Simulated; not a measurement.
**CsPbI2Br: energy landscapes**

The task, for CsPbI2Br: relax the cell and disturb the structure and relax it again.

Program: an electronic-structure code. Level of theory: DFT LDA, scalar-relativistic, plane waves, PAW. These are calculated values, not measurements.

1 further run of the same task is left out (it didn't finish).

### 1 The structure to begin with

The structure is tetragonal, space group P4/mmm (No. 123). The conventional cell has a = 6.375 Å, b = 6.375 Å, c = 5.962 Å, α = 90.00°, β = 90.00°, γ = 90.00°. Around Cs (site symmetry 4/mmm) lie 8 I at 4.36 Å. Pb (site symmetry 4/mmm) has 2 Br at 2.98 Å and 4 I at 3.19 Å as nearest neighbours. I (site symmetry mmm) has 2 Pb at 3.19 Å and 4 Cs at 4.36 Å as nearest neighbours. Around Br (site symmetry 4/mmm) lie 2 Pb at 2.98 Å.

As a file:

```cif
data_structure
_symmetry_space_group_name_H-M 'P 1'
_symmetry_Int_Tables_number 1
_cell_length_a 6.3753
_cell_length_b 6.3753
_cell_length_c 5.9622
_cell_angle_alpha 90.000
_cell_angle_beta 90.000
_cell_angle_gamma 90.000
_cell_volume 242.33
loop_
_atom_site_label
_atom_site_type_symbol
_atom_site_fract_x
_atom_site_fract_y
_atom_site_fract_z
_atom_site_occupancy
Cs1 Cs 0.50000 0.50000 0.50000 1
Pb1 Pb 0.00000 0.00000 0.00000 1
I1 I 0.00000 0.50000 0.00000 1
I2 I 0.50000 0.00000 0.00000 1
Br1 Br 0.00000 0.00000 0.50000 1
```

The structure comes from the Materials Project (structure only).

### 2 Quick check of gap, pressure and forces

The input, input.yaml:

```yaml
crystal:
  lattice:
    - [6.375296, 0.0, 0.0]
    - [0.0, 6.375296, 0.0]
    - [0.0, 0.0, 5.96222]
  atoms:
    - { symbol: Cs, position: [0.5, 0.5, 0.5] }
    - { symbol: Pb, position: [0.0, 0.0, 0.0] }
    - { symbol: I, position: [0.0, 0.5, 0.0] }
    - { symbol: I, position: [0.5, 0.0, 0.0] }
    - { symbol: Br, position: [0.0, 0.0, 0.5] }
basis:
  ecutwfc: 420
kpoints:
  mp_grid: { grid: [4, 4, 4] }
hamiltonian:
  xc: lda
scf:
  occupations: { method: gaussian, width: 0.1 }
output:
  forces: true
  stress: true
  eigenvalues: true
```

Command:

```console
> dft run input.yaml --threads 1 --pin off --max-ram 2560MiB --backend cpu --events-out ev --progress --plain --runs-dir out
```

What it wrote, cut to the lines that bear on the results:

```text
Warning: RAYON_NUM_THREADS=1 ignored (pool sized by the plan → 1); use --threads N
[...]
Pseudopotentials: kind: paw
Pseudopotential: Cs, paw, valence charge 9, recommended cutoff 420 eV (normal), Cs.paw
Pseudopotential: Pb, paw, valence charge 14, recommended cutoff 420 eV (normal), Pb.paw
Pseudopotential: I, paw, valence charge 17, recommended cutoff 420 eV (normal), I.paw
Pseudopotential: Br, paw, valence charge 7, recommended cutoff 420 eV (normal), Br.paw
Functional definition: SPW92
[...]
Crystal: 5 atoms, lattice volume = 242.331 Å³
Basis set: ecut = 420 eV, 4695 PW (Γ)
Bands: 39, of which v1, the nominal top of the filled ones, is band 32 counted from 1 (31 counted from 0)
Symmetry: 16 space group operations
[...]
SCF converged after 7 iterations
Free energy (F): -34517.812007 eV
[...]
E sigma→0 (E₀):  -34517.812007 eV
Fermi energy:    3.951965 eV
[...]
--- Forces (eV/Å), atoms counted from 1 ---
  atom   1  Cs    -0.00000000    -0.00000000    -0.00000000
  atom   2  Pb     0.00000000    -0.00000000     0.00000000
  atom   3  I      0.00000000    -0.00000000     0.00000000
  atom   4  I      0.00000000    -0.00000000    -0.00000000
  atom   5  Br    -0.00000000    -0.00000000     0.00000000
[...]
--- Stress (GPa, compression-positive) ---
       -1.651163       0.000000       0.000000
        0.000000      -1.651163       0.000000
        0.000000       0.000000      -1.841892
  P = ⅓ Tr σ = -1.7147 GPa (-17.147 kbar)
--- Band table (eV; the first three rows and the last of 18) ---
[...]
```


The probe gives pressure -1.7 GPa, largest force 0.00 eV/Å, gap on this mesh 1.35 eV. The gap decides the next run's mesh: 4×4×6 points and a smearing of 0.02 eV.

[end of part 1 of 4]

Cost: 7 of the runs behind this (inputs of 5 atoms) needed 5.8 s to 2.2 min of wall time each (median 48 s), on one thread of Intel Xeon Platinum 8175M (Skylake/Cascade Lake). Among them: LDA single point (4 runs), 20 to 49 s each; LDA cell relaxation (2 runs), 2 to 2.2 min each. The times give a sense of scale, and aren't a controlled comparison. The hosts were shared, so the times are rough. The program was a development build.
